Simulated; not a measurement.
**ZrH4+ (doublet): correlated methods under varied settings**

Aim: run ZrH4+ (doublet) at one geometry under a spread of methods and options, and see what each costs and gives.

The runs use an electronic-structure code, Gaussian basis; the settings change from run to run.

20 further runs of the same task are left out: 11 for a known fault of the program, 3 that didn't finish, 6 set aside as unsound or not needed. Runs told in other sessions of the task aren't counted.

## Step 1: What is computed

The geometry is a PBE0/def2-TZVP stationary point (not a proven minimum) of the parent state, kept for this charge and spin. No spin-orbit coupling is included. Elements past krypton take def2 core potentials.

5 atoms, charge 1, spin multiplicity 2.

Atoms are counted from 1 here; the program's logs count them from 0.

Bond lengths: Zr1–H2 1.844 Å, Zr1–H3 1.844 Å, Zr1–H4 1.844 Å, Zr1–H5 1.844 Å. Angles: H2–Zr1–H3 109.5°, H2–Zr1–H4 109.5°, H2–Zr1–H5 109.5°, H3–Zr1–H4 109.5°, H3–Zr1–H5 109.5°, H4–Zr1–H5 109.5°.

## Step 2: CISD/def2-SVP

in.yaml

```yaml
crystal:
  periodic: [false, false, false]
  atoms:
    - {symbol: Zr, position_ang: [0.000000, 0.000000, 0.000000]}
    - {symbol: H, position_ang: [1.062984, 1.066304, 1.064342]}
    - {symbol: H, position_ang: [-1.066778, -1.062111, 1.064739]}
    - {symbol: H, position_ang: [-1.062307, 1.062780, -1.068534]}
    - {symbol: H, position_ang: [1.066101, -1.066973, -1.060547]}
basis:
  gaussian: {orbitals: def2-SVP}
total_charge: 1
magnetization: {spin_polarized: false, initial_magnetization: 1}
correlation: {active_space: {ras: {orbitals: [3, 1, 43], electrons: 7, max_holes: 2, max_particles: 2}, fixed_orbitals: true}}
scf: {lower_state_search: off}
output: {forces: true}
```

On the command line:

```bash
$ dft run in.yaml --threads 1 --pin off --events-out ev --progress --plain --max-ram 2393MiB
```

Standard output (excerpt; [...] marks lines left out):

```text
Functional definition: HF
  name "HF"
  cite "Fock, Z. Phys. 61, 126 (1930) doi:10.1007/BF01340294"
  parent pbe
[...]
542 factors; integrals over basis functions are off by at most 7.8e-4 eV
[...]
mean field -1316.66356129 eV, -48.3864934106 hartree, gradient 7.1e-6 eV, S^2 0.750000; 0 other end points of the search recorded, 0 dependent functions left out
reference -1316.66356129 eV, -48.3864934106 hartree; 8, 7 occupied and 43, 44 virtual orbitals, 542 factors
state -1319.63690100 eV, -48.4957616298 hartree
[...]
WARN: the results are in doubt because the forces break the atoms' symmetry
Total energy: -1319.63690100 eV, -48.4957616298 hartree
Atom 0 at     0.000000     0.000000     0.000000 Å, force    -2.070184     2.071878     2.059403 eV/Å
Atom 1 at     1.062984     1.066304     1.064342 Å, force    -0.359331    -0.252578    -0.252339 eV/Å
Atom 2 at    -1.066778    -1.062111     1.064739 Å, force     0.252759     0.359124    -0.252453 eV/Å
Atom 3 at    -1.062307     1.062780    -1.068534 Å, force     0.251472    -0.251564     0.360644 eV/Å
Atom 4 at     1.066101    -1.066973    -1.060547 Å, force     1.925284    -1.926859    -1.915255 eV/Å
Dipole moment:     0.484115    -0.484511    -0.481593 e Å
In doubt: the forces break the atoms' symmetry
Checks for a lower state left out: starts, cluster_reference, orbital_swaps, neighbouring_geometries, increment
```

Wall time 3.7 s (1 thread of Arm Neoverse V1, shared host); peak memory 0.25 GiB.

From the report: 22,581 determinants. The program marks this result as in doubt; its last lines say why.

## Step 3: BCCD on ROHF/def2-SVP

Changes to in.yaml since step 2:

```diff
@@ -12,4 +12,3 @@
 magnetization: {spin_polarized: false, initial_magnetization: 1}
-correlation: {active_space: {ras: {orbitals: [3, 1, 43], electrons: 7, max_holes: 2, max_particles: 2}, fixed_orbitals: true}}
-scf: {lower_state_search: off}
-output: {forces: true}
+correlation: {method: bccd, electrons: outside_noble_gas}
+accuracy: high
```

Same command.

Standard output (excerpt; [...] marks lines left out):

```text
Functional definition: HF
  name "HF"
  cite "Fock, Z. Phys. 61, 126 (1930) doi:10.1007/BF01340294"
  parent pbe
[...]
1144 factors; integrals over basis functions are off by at most 2.0e-9 eV
[...]
mean field -1316.66357349 eV, -48.3864938591 hartree, gradient 1.3e-8 eV, S^2 0.750000; 17 other end points of the search recorded, 0 dependent functions left out
[...]
determinant -1316.66357349 eV, -48.3864938591 hartree, with singles and doubles -1319.80946201 eV, -48.5021031298 hartree
determinant -1315.92023399 eV, -48.3591766362 hartree, with singles and doubles -1319.81873196 eV, -48.5024437941 hartree
determinant -1315.67313714 eV, -48.3500959946 hartree, with singles and doubles -1319.64650911 eV, -48.4961147213 hartree
determinant -1315.62651876 eV, -48.3483828007 hartree, with singles and doubles -1319.71585296 eV, -48.4986630606 hartree
[...]
determinant -1316.66357349 eV, -48.3864938591 hartree, with singles and doubles -1319.80765687 eV, -48.5020367922 hartree
determinant -1315.92023399 eV, -48.3591766362 hartree, with singles and doubles -1319.78553094 eV, -48.5012236795 hartree
determinant -1315.67313714 eV, -48.3500959946 hartree, with singles and doubles -1319.70100645 eV, -48.4981174617 hartree
determinant -1315.62651876 eV, -48.3483828007 hartree, with singles and doubles -1319.71642833 eV, -48.4986842051 hartree
4 core orbitals not correlated: weight in the atoms' cores, before any rotation towards them, 0.996 or more for the frozen orbitals, at most 0.004 for the correlated occupied ones
reference -1316.66357349 eV, -48.3864938591 hartree; 4, 3 occupied and 43, 44 virtual orbitals, 1144 factors
second order -2.39226043 eV of doubles, -0.00404769 eV of singles
cycle   1  -3.14655368 eV  change   -2.5e-3 eV  update   1.5e-2
[...]
cycle  29  -3.13742246 eV  change   9.3e-11 eV  update  7.9e-10
Total energy: -1319.80099595 eV, -48.5017920078 hartree
```

It took 15 s on 1 thread of Arm Neoverse V1, shared host; peak memory 0.27 GiB.

From the report: correlation -3.1374 eV; largest double amplitude 0.03.

## Step 4: BCCD(T)/def2-SVP

Changes to in.yaml since step 3:

```diff
@@ -12,3 +12,5 @@
 magnetization: {spin_polarized: false, initial_magnetization: 1}
-correlation: {method: bccd, electrons: outside_noble_gas}
-accuracy: high
+hamiltonian: {xc: {name: B3LYP}}
+correlation: {method: bccd_t, electrons: outside_noble_gas, diis_vectors: 1}
+scf: {lower_state_search: full}
+output: {forces: true}
```

Launched as before.

Standard output (excerpt; [...] marks lines left out):

```text
Functional definition: B3LYP
  name "B3LYP"
  cite "Stephens, Devlin, Chabalowski & Frisch, J. Phys. Chem. 98, 11623 (1994) doi:10.1021/j100096a001"
  cite "Becke, Phys. Rev. A 38, 3098 (1988) doi:10.1103/PhysRevA.38.3098"
  cite "Lee, Yang & Parr, Phys. Rev. B 37, 785 (1988) doi:10.1103/PhysRevB.37.785"
  cite "Vosko, Wilk & Nusair, Can. J. Phys. 58, 1200 (1980) doi:10.1139/p80-159"
[...]
542 factors; integrals over basis functions are off by at most 7.8e-4 eV
[...]
mean field -1332.64615538 eV, -48.9738429100 hartree, gradient 1.8e-6 eV, S^2 0.750000; 19 other end points of the search recorded, 0 dependent functions left out
[...]
4 core orbitals not correlated: weight in the atoms' cores, before any rotation towards them, 0.998 or more for the frozen orbitals, at most 0.001 for the correlated occupied ones
reference -1315.26551634 eV, -48.3351162065 hartree; 4, 3 occupied and 43, 44 virtual orbitals, 542 factors
second order -3.32118573 eV of doubles, -0.34397711 eV of singles
cycle   1  -4.13340639 eV  change   -5.2e-1 eV  update   8.1e-2
[...]
cycle  22  -4.42399998 eV  change   -1.0e-8 eV  update   2.5e-7
perturbative correction -0.13256834 eV, -0.0048717965 hartree
WARN: these amplitudes may be one of several solutions (largest doubles amplitude 0.05, level shift 0.26 eV)
[...]
WARN: the results are in doubt because the forces break the atoms' symmetry
Total energy: -1319.82208465 eV, -48.5025670034 hartree
Atom 0 at     0.000000     0.000000     0.000000 Å, force     0.000001    -0.000002    -0.000018 eV/Å
Atom 1 at     1.062984     1.066304     1.064342 Å, force     0.172629     0.553052     0.171977 eV/Å
Atom 2 at    -1.066778    -1.062111     1.064739 Å, force    -0.173244    -0.552372     0.173538 eV/Å
Atom 3 at    -1.062307     1.062780    -1.068534 Å, force    -0.172263     0.552466    -0.174145 eV/Å
Atom 4 at     1.066101    -1.066973    -1.060547 Å, force     0.172877    -0.553145    -0.171352 eV/Å
Dipole moment:    -0.000000     0.000000     0.000006 e Å
In doubt: the forces break the atoms' symmetry
```

Run time: 36 s. Hardware: 1 thread of Arm Neoverse V1, shared host; peak memory 0.27 GiB.

From the report: correlation -4.5566 eV; largest double amplitude 0.05. Mind the lines of doubt at the end of the log.

## Step 5: All runs side by side

Where basis and cores are those of an earlier UCCSDT(Q)/def2-SVP run (-1319.9180 eV), and the records show the same count of frozen orbitals and kind of state, the miss against it is given; a blank cell means that this couldn't be shown. † marks a result that the program doubts.

```tsv
level	correlated	functions	energy (eV)	from UCCSDT(Q) (meV)	time
CISD/def2-SVP †	outside noble gas	51	-1319.6369	281.1	3.7 s
BCCD on ROHF/def2-SVP	outside noble gas	51	-1319.8010	117.0	15 s
BCCD(T)/def2-SVP (on B3LYP orbitals) †	outside noble gas	51	-1319.8221	95.9	36 s
```

## Step 6: Results

```
quantity                                         value
    runs                                             3
quickest                        CISD/def2-SVP †, 3.7 s
 slowest  BCCD(T)/def2-SVP (on B3LYP orbitals) †, 36 s
```

What this shows: Total energies in different bases, with other cores or another treatment of relativity can't be set against each other. BCCD(T)/def2-SVP (on B3LYP orbitals) † took 10 times as long as CISD/def2-SVP †; the jobs differ in more than the method. Among the correlated runs with a miss given, it spans +96 to +281 meV. Cores frozen from Kohn-Sham orbitals shift the total energy.
